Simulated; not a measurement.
# CF₆Ge: one molecule under many settings, part 2 of 2

Gaussian basis; the settings change from run to run. Earlier steps stand in the parts before.

## 6. B97M-V/STO-3G

This run has the search for lower states set to off.

in.yaml reads:

```yaml
crystal:
  periodic: [false, false, false]
  atoms:
    - {symbol: F, position_ang: [0.801611, -1.034563, 1.473689]}
    - {symbol: C, position_ang: [0.793369, -0.689494, 0.187952]}
    - {symbol: F, position_ang: [0.642848, -1.792255, -0.542498]}
    - {symbol: F, position_ang: [1.971700, -0.145834, -0.109141]}
    - {symbol: Ge, position_ang: [-0.688884, 0.604145, -0.181569]}
    - {symbol: F, position_ang: [-0.511777, 2.020685, 0.746105]}
    - {symbol: F, position_ang: [-0.712569, 1.056632, -1.822678]}
    - {symbol: F, position_ang: [-2.203999, -0.076415, 0.192339]}
basis:
  gaussian: {orbitals: STO-3G}
hamiltonian: {xc: {name: B97M-V}}
scf: {lower_state_search: off}
output: {forces: true}
```

Run with:

```bash
> dft run in.yaml --threads 4 --pin off --events-out ev --progress --plain --max-ram 11315MiB
```

Log:

```text
Functional definition: B97M-V
  name "B97M-V"
  cite "Mardirossian & Head-Gordon, J. Chem. Phys. 142, 074111 (2015) doi:10.1063/1.4907719"
  cite "Becke, J. Chem. Phys. 107, 8554 (1997) doi:10.1063/1.475007"
  cite "Vydrov & Van Voorhis, J. Chem. Phys. 133, 244103 (2010) doi:10.1063/1.3521275"
  # Of w^i u^j: cxij and so on, Table III.
  parameter cx00 = 1.000
  parameter cx01 = 1.308
  parameter cx02 = 1.901
  parameter cx10 = 0.416
  parameter cx11 = 3.070
  parameter css00 = 1.000
  parameter css02 = -1.855
  parameter css10 = -5.668
  parameter css32 = -20.497
  parameter css42 = -20.364
  parameter cos00 = 1.000
  parameter cos01 = 1.573
  parameter cos03 = -6.298
  parameter cos10 = 2.535
  parameter cos32 = -6.427
  parameter b = 6.0
  parameter c = 0.01
  gx(w, u) = cx00 + cx01*u + cx02*u^2 + (cx10 + cx11*u)*w
  gss(w, u) = css00 + css02*u^2 + css10*w + (css32*w^3 + css42*w^4)*u^2
  gos(w, u) = cos00 + cos01*u + cos03*u^3 + cos10*w + cos32*w^3*u^2
  exchange = spin_sum(e_x_unif_s*gx(b97_w, b97_u_x))
  correlation = spin_sum(e_c_pw_mod_same_spin*gss(b97_w, b97_u_same))
      + integral(e_c_pw_mod_opposite_spin*gos(b97_w_opposite, b97_u_opposite)) + vv10(b, c)
these checks for a lower state are left out or cut short: stability, starts, cluster_reference, orbital_swaps, neighbouring_geometries, increment
711 factors; integrals over basis functions are off by at most 3.6e-5 eV
mean field evaluation 1: about -72944.3819 eV, gradient 4.7e1 eV
mean field evaluation 2: about -72938.1643 eV, gradient 6.6e1 eV
mean field evaluation 4: about -72951.5506 eV, gradient 2.5e0 eV
mean field evaluation 8: about -72951.5074 eV, gradient 2.4e-2 eV
mean field evaluation 16: about -72951.5074 eV, gradient 1.5e-6 eV
mean field -72951.50744336 eV, -2680.9184502357 hartree, gradient 1.5e-6 eV, S^2 0.000000; 0 other end points of the search recorded, 0 dependent functions left out
the calculation of the forces begins
reference -72951.50746124 eV, -2680.9184508928 hartree; 46, 46 occupied and 7, 7 virtual orbitals, 711 factors
Total energy: -72951.50746124 eV, -2680.9184508928 hartree
Atom 0 at     0.801611    -1.034563     1.473689 Å, force     0.167774    -1.233837     4.173045 eV/Å
Atom 1 at     0.793369    -0.689494     0.187952 Å, force    -3.106606     2.711060    -0.774889 eV/Å
Atom 2 at     0.642848    -1.792255    -0.542498 Å, force    -0.342910    -3.672104    -2.315270 eV/Å
Atom 3 at     1.971700    -0.145834    -0.109141 Å, force     3.933088     1.626052    -0.920785 eV/Å
Atom 4 at    -0.688884     0.604145    -0.181569 Å, force    -0.648253     0.566792    -0.160828 eV/Å
Atom 5 at    -0.511777     2.020685     0.746105 Å, force    -0.263828    -0.424198    -0.433897 eV/Å
Atom 6 at    -0.712569     1.056632    -1.822678 Å, force    -0.180470    -0.022969     0.636253 eV/Å
Atom 7 at    -2.203999    -0.076415     0.192339 Å, force     0.441205     0.449203    -0.203628 eV/Å
Dipole moment:     0.012353    -0.010792     0.003100 e Å
Checks for a lower state left out: stability, starts, cluster_reference, orbital_swaps, neighbouring_geometries, increment
```

Wall time 3 s (4 threads of Arm Neoverse V1, shared host).

Largest force 4.355 eV/Å, dipole 0.08 D.

## 7. revPBE/aug-cc-pVDZ

This run has D4 dispersion.

Edit in.yaml of step 6 so:

```diff
@@ -12,5 +12,4 @@
 basis:
-  gaussian: {orbitals: STO-3G}
-hamiltonian: {xc: {name: B97M-V}}
-scf: {lower_state_search: off}
+  gaussian: {orbitals: aug-cc-pVDZ}
+hamiltonian: {xc: {name: revPBE}, dispersion: d4}
 output: {forces: true}
```

Same command.

Log:

```text
Functional definition: revPBE
  name "revPBE"
  cite "Zhang & Yang, Phys. Rev. Lett. 80, 890 (1998) doi:10.1103/PhysRevLett.80.890"
  cite "Perdew, Burke & Ernzerhof, Phys. Rev. Lett. 77, 3865 (1996) doi:10.1103/PhysRevLett.77.3865"
  parameter kappa = 1.245
  parameter beta = 0.06672455060314922
  exchange = pbe_x(kappa = kappa, mu = beta*pi^2/3)
  correlation = pbe_c(beta = beta)
1771 factors; their error is unknown
mean field evaluation 1: about -73843.6588 eV, gradient 6.8e1 eV
mean field evaluation 2: about -73819.1442 eV, gradient 1.4e2 eV
mean field evaluation 4: about -73850.4361 eV, gradient 4.4e0 eV
mean field evaluation 8: about -73850.4732 eV, gradient 1.2e-1 eV
mean field evaluation 16: about -73850.3999 eV, gradient 6.8e-4 eV
mean field -73850.39992985 eV, -2713.9521398229 hartree, gradient 3.1e-5 eV, S^2 0.000000; 0 other end points of the search recorded, 0 dependent functions left out
the calculation of the forces begins
reference -73850.39999796 eV, -2713.9521423262 hartree; 46, 46 occupied and 151, 151 virtual orbitals, 1771 factors
Total energy: -73850.96379267 eV, -2713.9728613995 hartree
Atom 0 at     0.801611    -1.034563     1.473689 Å, force    -0.064523    -0.358577     1.560026 eV/Å
Atom 1 at     0.793369    -0.689494     0.187952 Å, force    -0.669870     0.584656    -0.167247 eV/Å
Atom 2 at     0.642848    -1.792255    -0.542498 Å, force    -0.259227    -1.288680    -0.915229 eV/Å
Atom 3 at     1.971700    -0.145834    -0.109141 Å, force     1.371982     0.732421    -0.383238 eV/Å
Atom 4 at    -0.688884     0.604145    -0.181569 Å, force     0.954648    -0.833178     0.238161 eV/Å
Atom 5 at    -0.511777     2.020685     0.746105 Å, force     0.175768     1.390310     0.911827 eV/Å
Atom 6 at    -0.712569     1.056632    -1.822678 Å, force    -0.021693     0.443227    -1.612117 eV/Å
Atom 7 at    -2.203999    -0.076415     0.192339 Å, force    -1.487085    -0.670179     0.367817 eV/Å
Dipole moment:     0.158858    -0.138660     0.039639 e Å
```

It took 4.2 s on 4 threads of Arm Neoverse V1, shared host.

Largest force 1.672 eV/Å, dipole 1.03 D.

## 8. wPBEh/cc-pVDZ

Options: density fitting with cc-pVTZ-jkfit.

Edit in.yaml of step 7 so:

```diff
@@ -12,4 +12,4 @@
 basis:
-  gaussian: {orbitals: aug-cc-pVDZ}
-hamiltonian: {xc: {name: revPBE}, dispersion: d4}
+  gaussian: {orbitals: cc-pVDZ, fitting: {mean_field: cc-pVTZ-jkfit}}
+hamiltonian: {xc: {name: wPBEh}}
 output: {forces: true}
```

Launched as before.

Log:

```text
Functional definition: wPBEh
  name "wPBEh"
  cite "Heyd, Scuseria & Ernzerhof, J. Chem. Phys. 118, 8207 (2003) doi:10.1063/1.1564060"
  cite "Krukau, Vydrov, Izmaylov & Scuseria, J. Chem. Phys. 125, 224106 (2006) doi:10.1063/1.2404663"
  cite "Heyd & Scuseria, J. Chem. Phys. 120, 7274 (2004) doi:10.1063/1.1668634"
  cite "Ernzerhof & Perdew, J. Chem. Phys. 109, 3313 (1998) doi:10.1063/1.476928"
  cite "Perdew, Burke & Ernzerhof, Phys. Rev. Lett. 77, 3865 (1996) doi:10.1103/PhysRevLett.77.3865"
  parent pbe
  parameter a = 0.25
  parameter omega = 0.11/bohr
  exchange = wpbe_x - a*pbe_x_sr(omega) + a*exact_x_sr(omega)
  correlation = pbe_c
760 factors; integrals over basis functions are off by at most 1.6e-1 eV
760 factors; integrals over basis functions are off by at most 1.8e-7 eV
mean field evaluation 1: about -73831.2900 eV, gradient 5.9e1 eV
mean field evaluation 2: about -73820.4058 eV, gradient 1.0e2 eV
mean field evaluation 4: about -73836.6526 eV, gradient 2.3e0 eV
mean field evaluation 8: about -73836.6608 eV, gradient 1.2e-2 eV
mean field -73836.66082608 eV, -2713.4472370720 hartree, gradient 3.4e-5 eV, S^2 0.000000; 0 other end points of the search recorded, 0 dependent functions left out
the calculation of the forces begins
reference -73836.66085295 eV, -2713.4472380596 hartree; 46, 46 occupied and 79, 79 virtual orbitals, 760 factors
Total energy: -73836.66085295 eV, -2713.4472380596 hartree
Atom 0 at     0.801611    -1.034563     1.473689 Å, force    -0.049425    -0.013868     0.204051 eV/Å
Atom 1 at     0.793369    -0.689494     0.187952 Å, force    -0.132385     0.115728    -0.033246 eV/Å
Atom 2 at     0.642848    -1.792255    -0.542498 Å, force    -0.076069    -0.141423    -0.135664 eV/Å
Atom 3 at     1.971700    -0.145834    -0.109141 Å, force     0.147661     0.135762    -0.062625 eV/Å
Atom 4 at    -0.688884     0.604145    -0.181569 Å, force     0.843741    -0.736432     0.210439 eV/Å
Atom 5 at    -0.511777     2.020685     0.746105 Å, force     0.077209     0.733610     0.469583 eV/Å
Atom 6 at    -0.712569     1.056632    -1.822678 Å, force    -0.025278     0.242145    -0.839841 eV/Å
Atom 7 at    -2.203999    -0.076415     0.192339 Å, force    -0.785453    -0.335521     0.187304 eV/Å
Dipole moment:     0.166673    -0.145486     0.041588 e Å
```

It took 2.5 s on 4 threads of Arm Neoverse V1, shared host.

Largest force 1.140 eV/Å, dipole 1.08 D.

## 9. B97/def2-SVPD

Edit in.yaml of step 8 so:

```diff
@@ -12,4 +12,3 @@
 basis:
-  gaussian: {orbitals: cc-pVDZ, fitting: {mean_field: cc-pVTZ-jkfit}}
-hamiltonian: {xc: {name: wPBEh}}
-output: {forces: true}
+  gaussian: {orbitals: def2-SVPD}
+hamiltonian: {xc: {name: B97}}
```

Launched as before.

Log:

```text
Functional definition: B97
  name "B97"
  cite "Becke, J. Chem. Phys. 107, 8554 (1997) doi:10.1063/1.475007"
  parameter cx = 0.1943
  parameter cx0 = 0.8094
  parameter cx1 = 0.5073
  parameter cx2 = 0.7481
  parameter css0 = 0.1737
  parameter css1 = 2.3487
  parameter css2 = -2.4868
  parameter cos0 = 0.9454
  parameter cos1 = 0.7471
  parameter cos2 = -4.5961
  exchange = spin_sum(e_x_unif_s*poly(b97_u_x, cx0, cx1, cx2)) + cx*exact_x
  correlation = spin_sum(e_c_pw_same_spin*poly(b97_u_same, css0, css1, css2))
      + integral(e_c_pw_opposite_spin*poly(b97_u_opposite, cos0, cos1, cos2))
1713 factors; their error is unknown
mean field evaluation 1: about -73824.0110 eV, gradient 7.0e1 eV
mean field evaluation 2: about -73807.7676 eV, gradient 1.3e2 eV
mean field evaluation 4: about -73831.1716 eV, gradient 3.4e0 eV
mean field evaluation 8: about -73831.1908 eV, gradient 4.0e-2 eV
mean field -73831.38655922 eV, -2713.2534113400 hartree, gradient 8.2e-5 eV, S^2 0.000000; 0 other end points of the search recorded, 0 dependent functions left out
reference -73831.38659483 eV, -2713.2534126487 hartree; 46, 46 occupied and 150, 150 virtual orbitals, 1713 factors
Total energy: -73831.38659483 eV, -2713.2534126487 hartree
```

Run time: 6.5 s. Hardware: 4 threads of Arm Neoverse V1, shared host; peak memory 0.65 GiB.

## 10. BLYP/6-31G*

Options: atoms shaken by 0.15 Å.

in.yaml reads:

```yaml
crystal:
  periodic: [false, false, false]
  atoms:
    - {symbol: F, position_ang: [0.683513, -0.856770, 1.488667]}
    - {symbol: C, position_ang: [0.649009, -0.658417, 0.093643]}
    - {symbol: F, position_ang: [0.523412, -1.887174, -0.284968]}
    - {symbol: F, position_ang: [1.845803, -0.003564, -0.284407]}
    - {symbol: Ge, position_ang: [-0.728881, 0.423541, -0.111982]}
    - {symbol: F, position_ang: [-0.700578, 1.990575, 0.707435]}
    - {symbol: F, position_ang: [-0.579536, 1.422255, -1.948651]}
    - {symbol: F, position_ang: [-1.995587, -0.074554, 0.084398]}
basis:
  gaussian: {orbitals: "6-31G*"}
hamiltonian: {xc: {name: BLYP}}
```

Launched as before.

Log:

```text
Functional definition: BLYP
  name "BLYP"
  cite "Becke, Phys. Rev. A 38, 3098 (1988) doi:10.1103/PhysRevA.38.3098"
  cite "Lee, Yang & Parr, Phys. Rev. B 37, 785 (1988) doi:10.1103/PhysRevB.37.785"
  parameter beta = 0.0042
  parameter a = 0.04918
  parameter b = 0.132
  parameter c = 0.2533
  parameter d = 0.349
  exchange = b88_x(beta = beta)
  correlation = lyp_c(a = a, b = b, c = c, d = d)
1282 factors; their error is unknown
mean field evaluation 1: about -73837.1062 eV, gradient 7.4e1 eV
mean field evaluation 2: about -73699.6402 eV, gradient 2.7e2 eV
mean field evaluation 4: about -73843.5893 eV, gradient 3.1e1 eV
mean field evaluation 8: about -73845.0874 eV, gradient 3.0e-1 eV
mean field evaluation 16: about -73845.0171 eV, gradient 5.6e-3 eV
mean field -73845.01712133 eV, -2713.7543252584 hartree, gradient 4.3e-5 eV, S^2 0.000000; 0 other end points of the search recorded, 0 dependent functions left out
reference -73845.01744651 eV, -2713.7543372087 hartree; 46, 46 occupied and 94, 94 virtual orbitals, 1282 factors
Total energy: -73845.01744651 eV, -2713.7543372087 hartree
```

Wall time 1.7 s (4 threads of Arm Neoverse V1, shared host).

## 11. The runs in one table

| level | charge | multiplicity | geometry | functions | energy (eV) | time |
| --- | --- | --- | --- | --- | --- | --- |
| PBE0/def2-TZVPD | 0 | 1 | relaxed | 331 | -73843.827 | 6.5 s |
| wB97X/def2-TZVP | 0 | 1 | relaxed | 265 | -73864.765 | 23 s |
| wB97M-V/cc-pVTZ | 0 | 1 | relaxed | 253 | -74340.343 | 18 s |
| PBE-QIDH/6-31G | 0 | 1 | relaxed, point charge | 92 | -73802.399 | 4.8 s |
| B97M-V/STO-3G | 0 | 1 | relaxed | 53 | -72951.507 | 3 s |
| revPBE/aug-cc-pVDZ | 0 | 1 | relaxed | 197 | -73850.964 | 4.2 s |
| wPBEh/cc-pVDZ | 0 | 1 | relaxed | 125 | -73836.661 | 2.5 s |
| B97/def2-SVPD | 0 | 1 | relaxed | 196 | -73831.387 | 6.5 s |
| BLYP/6-31G* | 0 | 1 | shaken | 140 | -73845.017 | 1.7 s |

## 12. Outcome

What follows sums up all 2 parts.

| quantity | value |
| --- | --- |
| runs | 9 |
| quickest | BLYP/6-31G*, 1.7 s |
| slowest | wB97X/def2-TZVP, 23 s |
| spread of total energies, same state and geometry | 1388.8 eV |
| dipole, same state and geometry | 0.08 to 1.08 D |

In words: Run time spans a factor of 14, from BLYP/6-31G* to wB97X/def2-TZVP. The jobs differ in tasks and options as well as level. Total energies at one charge and spin differ by 1389 eV between levels, so only differences within one level mean anything. Some of these runs are scalar-relativistic and others not, which shifts the totals of all-electron atoms past neon by several eV an atom and more; core potentials, where a basis has them, take the core out of the total altogether. At the PBE0-D4/def2-TZVP geometry and in the same state, the sound runs without point charges leave forces up to 4.35 eV/Å (B97M-V/STO-3G).
